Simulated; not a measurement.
# LiCl: biaxial against axial strain, part 4 of 4

The task, for LiCl: map the energy over biaxial and axial strain.

DFT PBEsol, scalar-relativistic, plane waves, PAW.

### Step 23. At p = -0.040, q = 0.080

Contents of input.yaml:

```yaml
crystal:
  lattice:
    - [3.76788692, 0.0, 0.0]
    - [-1.88394346, 3.2630857913, 0.0]
    - [0.0, 0.0, 6.86573388]
  atoms:
    - { symbol: Li, position: [0.6666666667, 0.3333333333, 0.876017] }
    - { symbol: Li, position: [0.3333333333, 0.6666666667, 0.376017] }
    - { symbol: Cl, position: [0.6666666667, 0.3333333333, 0.498984] }
    - { symbol: Cl, position: [0.3333333333, 0.6666666667, 0.998984] }
basis:
  ecutwfc: 420
kpoints:
  mp_grid: { grid: [9, 9, 4] }
hamiltonian:
  xc: pbesol
scf:
  occupations: { method: gaussian, width: 0.05 }
output:
  forces: true
  stress: true
  eigenvalues: true
```

On the command line:

```sh
$ dft run input.yaml --threads 1 --pin off --max-ram 1228MiB --backend cpu --events-out ev --progress --plain --runs-dir out
```

Standard output, cut to the lines that bear on the results:

```text
[...]
SCF converged after 6 iterations
Free energy (F): -2534.802123 eV
[...]
E sigma→0 (E₀):  -2534.802123 eV
Fermi energy:    2.412729 eV
[...]
--- Forces (eV/Å), atoms counted from 1 ---
  atom   1  Li     0.00000000     0.00000000    -0.14893264
  atom   2  Li     0.00000000    -0.00000000    -0.14893264
  atom   3  Cl     0.00000000    -0.00000000     0.14889786
  atom   4  Cl     0.00000000     0.00000000     0.14889786
[...]
--- Stress (GPa, compression-positive) ---
        0.668507      -0.000000      -0.000000
        0.000000       0.668507       0.000000
       -0.000000      -0.000000      -3.213648
  P = ⅓ Tr σ = -0.6255 GPa (-6.255 kbar)
--- Band table (eV; the first three rows and the last of 36) ---
  k-point 0: bands = ["-42.7305", "-42.7297", "-13.1263", "-12.9305", "-2.4069", "-0.6414", "-0.5476", "-0.5476", "-0.3664", "-0.3664", "5.1915", "7.7118", "8.9561", "9.5047"]
[...]
```

Wall time 7 s (1 thread of Arm Neoverse N1, shared host); peak memory 0.33 GiB.

### Step 24. Variant: occupations.method tetrahedron_uncorrected, width left out

input.yaml: that of step 23 with these lines changed.

```diff
@@ -17,6 +17,6 @@
 scf:
-  occupations: { method: gaussian, width: 0.05 }
+  occupations: { method: tetrahedron_uncorrected }
 output:
   forces: true
+  eigenvalues: true
   stress: true
-  eigenvalues: true
```

On the command line:

```sh
$ dft run input.yaml --threads 1 --pin off --max-ram 1228MiB --backend cpu --events-out ev --progress --plain --runs-dir out
```

Standard output, cut to the lines that bear on the results:

```text
Warning: RAYON_NUM_THREADS=1 ignored (pool sized by the plan → 1); use --threads N
[...]
Pseudopotentials: kind: paw
Pseudopotential: Li, paw, valence charge 3, recommended cutoff 420 eV (normal), Li.paw
Pseudopotential: Cl, paw, valence charge 7, recommended cutoff 420 eV (normal), Cl.paw
Functional definition: PBEsol
[...]
Crystal: 4 atoms, lattice volume = 84.414 Å³
[...]
  atom   4  Cl     0.00000000     0.00000000     0.14891919
[...]
--- Stress (GPa, compression-positive) ---
        0.668382       0.000000       0.000000
       -0.000000       0.668382      -0.000000
        0.000000       0.000000      -3.213576
  P = ⅓ Tr σ = -0.6256 GPa (-6.256 kbar)
--- Band table (eV; the first three rows and the last of 36) ---
  k-point 0: bands = ["-42.7305", "-42.7297", "-13.1264", "-12.9306", "-2.4069", "-0.6414", "-0.5476", "-0.5476", "-0.3664", "-0.3664", "5.1916", "7.7118", "8.9561", "9.5047"]
[...]
```

It took 6.8 s on 1 thread of Arm Neoverse N1, shared host; peak memory 0.33 GiB.

| run | ending | energy change | pressure (GPa) | gap (eV) | force (eV/Å) | cycles | time |
| --- | --- | --- | --- | --- | --- | --- | --- |
| step 23 | converged | 0 | -0.6 | 5.56 | 0.15 | 6 | 7 s |
| variant | converged | 0.0 meV/atom (σ→0) | -0.6 | 5.56 | 0.15 | 6 | 6.8 s |

The changed input (smearing) leaves the energy the same to the digits printed.

### Step 25. Point p = 0.000, q = -0.040

input.yaml: that of step 23 with these lines changed.

```diff
@@ -2,5 +2,5 @@
   lattice:
-    - [3.76788692, 0.0, 0.0]
-    - [-1.88394346, 3.2630857913, 0.0]
-    - [0.0, 0.0, 6.86573388]
+    - [3.9248822083, 0.0, 0.0]
+    - [-1.9624411042, 3.3990476993, 0.0]
+    - [0.0, 0.0, 6.10287456]
   atoms:
```

On the command line:

```sh
$ dft run input.yaml --threads 1 --pin off --max-ram 1228MiB --backend cpu --events-out ev --progress --plain --runs-dir out
```

Standard output, cut to the lines that bear on the results:

```text
Warning: RAYON_NUM_THREADS=1 ignored (pool sized by the plan → 1); use --threads N
[...]
Pseudopotentials: kind: paw
Pseudopotential: Li, paw, valence charge 3, recommended cutoff 420 eV (normal), Li.paw
Pseudopotential: Cl, paw, valence charge 7, recommended cutoff 420 eV (normal), Cl.paw
Functional definition: PBEsol
[...]
Crystal: 4 atoms, lattice volume = 81.418 Å³
[...]
  atom   4  Cl    -0.00000000    -0.00000000    -0.15233020
[...]
--- Stress (GPa, compression-positive) ---
       -0.713503       0.000000      -0.000000
        0.000000      -0.713503       0.000000
       -0.000000       0.000000       0.922410
  P = ⅓ Tr σ = -0.1682 GPa (-1.682 kbar)
--- Band table (eV; the first three rows and the last of 36) ---
  k-point 0: bands = ["-42.4194", "-42.4172", "-12.9746", "-12.6182", "-2.3735", "-0.6549", "-0.6549", "-0.2674", "-0.2674", "-0.1764", "5.6414", "7.8453", "9.5360", "9.5360"]
[...]
```

Wall time 7 s (1 thread of Arm Neoverse N1, shared host); peak memory 0.33 GiB.

### Step 26. p = 0.000, q = 0.040

input.yaml: that of step 25 with these lines changed.

```diff
@@ -4,3 +4,3 @@
     - [-1.9624411042, 3.3990476993, 0.0]
-    - [0.0, 0.0, 6.10287456]
+    - [0.0, 0.0, 6.61144744]
   atoms:
```

On the command line:

```sh
$ dft run input.yaml --threads 1 --pin off --max-ram 1228MiB --backend cpu --events-out ev --progress --plain --runs-dir out
```

Standard output, cut to the lines that bear on the results:

```text
[...]
SCF converged after 6 iterations
Free energy (F): -2534.843502 eV
[...]
E sigma→0 (E₀):  -2534.843502 eV
Fermi energy:    2.069446 eV
[...]
--- Forces (eV/Å), atoms counted from 1 ---
  atom   1  Li    -0.00000000     0.00000000    -0.03999363
  atom   2  Li     0.00000000     0.00000000    -0.03999363
  atom   3  Cl     0.00000000     0.00000000     0.03996400
  atom   4  Cl    -0.00000000    -0.00000000     0.03996400
[...]
--- Stress (GPa, compression-positive) ---
       -1.417962      -0.000000       0.000000
        0.000000      -1.417962       0.000000
        0.000000      -0.000000      -2.729597
  P = ⅓ Tr σ = -1.8552 GPa (-18.552 kbar)
--- Band table (eV; the first three rows and the last of 36) ---
  k-point 0: bands = ["-43.1212", "-43.1203", "-13.3094", "-13.0809", "-2.5945", "-0.9696", "-0.9696", "-0.7848", "-0.7282", "-0.7282", "4.8668", "7.1927", "9.0949", "9.2067"]
[...]
```

Wall time 7.3 s (1 thread of Arm Neoverse N1, shared host); peak memory 0.34 GiB.

### Step 27. Changing settings: mp_grid.grid [6, 6, 3], scf.algorithm density_mixing

input.yaml: that of step 26 with these lines changed.

```diff
@@ -13,3 +13,3 @@
 kpoints:
-  mp_grid: { grid: [9, 9, 4] }
+  mp_grid: { grid: [6, 6, 3] }
 hamiltonian:
@@ -18,5 +18,6 @@
   occupations: { method: gaussian, width: 0.05 }
+  algorithm: density_mixing
 output:
   forces: true
+  eigenvalues: true
   stress: true
-  eigenvalues: true
```

On the command line:

```sh
$ dft run input.yaml --threads 1 --pin off --max-ram 1228MiB --backend cpu --events-out ev --progress --plain --runs-dir out
```

Standard output, cut to the lines that bear on the results:

```text
Warning: RAYON_NUM_THREADS=1 ignored (pool sized by the plan → 1); use --threads N
[...]
Pseudopotentials: kind: paw
Pseudopotential: Li, paw, valence charge 3, recommended cutoff 420 eV (normal), Li.paw
Pseudopotential: Cl, paw, valence charge 7, recommended cutoff 420 eV (normal), Cl.paw
Functional definition: PBEsol
[...]
Crystal: 4 atoms, lattice volume = 88.202 Å³
[...]
  atom   4  Cl     0.00000000    -0.00000000     0.03996231
[...]
--- Stress (GPa, compression-positive) ---
       -1.417639       0.000000       0.000000
       -0.000000      -1.417639       0.000000
       -0.000000       0.000000      -2.729476
  P = ⅓ Tr σ = -1.8549 GPa (-18.549 kbar)
--- Band table (eV; the first three rows and the last of 14) ---
  k-point 0: bands = ["-43.1212", "-43.1203", "-13.3094", "-13.0809", "-2.5945", "-0.9695", "-0.9695", "-0.7848", "-0.7282", "-0.7282", "4.8668", "7.1927", "9.0949", "9.2068"]
[...]
```

Wall time 3.3 s (1 thread of Arm Neoverse N1, shared host); peak memory 0.29 GiB.

| run | ending | energy change | pressure (GPa) | gap (eV) | force (eV/Å) | cycles | time |
| --- | --- | --- | --- | --- | --- | --- | --- |
| step 26 | converged | 0 | -1.9 | 5.59 | 0.04 | 6 | 7.3 s |
| variant | converged | 0.0 meV/atom | -1.9 | 5.59 | 0.04 | 6 | 3.3 s |

Changing the k-point mesh and solver hardly moves the energy: 0.0 meV/atom. Cost: 3.3 s against 7.3 s.

### Step 28. All points together

Energy above the undisturbed cell in meV/atom; points alike by symmetry are filled in, and a dash was not computed:

```csv
p \ q,-0.080,-0.040,0.000,0.040,0.080
-0.080,70.9,46.3,37.1,38.4,46.7
-0.040,23.3,–,1.5,–,21.2
0.000,11.7,-1.3,0.0,10.9,28.0
0.040,–,–,–,–,–
0.080,53.6,–,58.7,–,99.8
```

Pressure in GPa:

```csv
p \ q,-0.080,-0.040,0.000,0.040,0.080
-0.080,7.8,5.7,4.2,3.0,2.1
-0.040,3.9,–,0.9,–,-0.6
0.000,1.3,-0.2,-1.2,-1.9,-2.3
0.040,–,–,–,–,–
0.080,-1.5,–,-3.2,–,-4.0
```

Gap on the mesh in eV:

| p \ q | -0.080 | -0.040 | 0.000 | 0.040 | 0.080 |
| --- | --- | --- | --- | --- | --- |
| -0.080 | 6.64 | 6.42 | 6.15 | 5.88 | 5.61 |
| -0.040 | 6.23 | – | 5.97 | – | 5.56 |
| 0.000 | 5.90 | 5.82 | 5.74 | 5.59 | 5.43 |
| 0.040 | – | – | – | – | – |
| 0.080 | 5.41 | – | 5.24 | – | 5.10 |

### Step 29. Results

What follows sums up all 4 parts.

| quantity | value |
| --- | --- |
| highest point | 99.8 meV/atom at (p, q) = (0.080, 0.080) |
| lowest point away from the origin | -1.3 meV/atom at (0.000, -0.040) |
| step 9, run with max_iter 5 (against step 8) | not converged, 5 SCF cycles |
| step 13, run with xc revpbe, ecutwfc left out (against step 12) | converged; the pressure goes from -1.5 to 0.4 GPa; the gap on the mesh goes from 5.41 to 5.86 eV |
| step 16, run with ecutwfc 300 eV, mp_grid.grid [4, 4, 2], eigensolver.kind davidson (against step 15) | +6.7 meV/atom |
| step 19, run with hubbard.sites [{species: Cl, l: p, u_eff: 40.0}] (against step 18) | converged, 6 SCF cycles; not a sound result |
| step 24, run with occupations.method tetrahedron_uncorrected, width left out (against step 23) | 0.0 meV/atom |
| step 27, run with mp_grid.grid [6, 6, 3], scf.algorithm density_mixing (against step 26) | 0.0 meV/atom |

**Reading.** Of the points run, the lowest is (0.000, -0.040), 1.3 meV/atom below the undisturbed cell, which was taken as given and not relaxed at this level. At |p| = |q| = 0.080, points where p and q have the same sign cost 85.4 meV/atom on average, those of opposite sign 50.1: stretching in the plane is cheaper with a contraction along z. The gap on the mesh runs from 5.10 to 6.64 eV over the map.
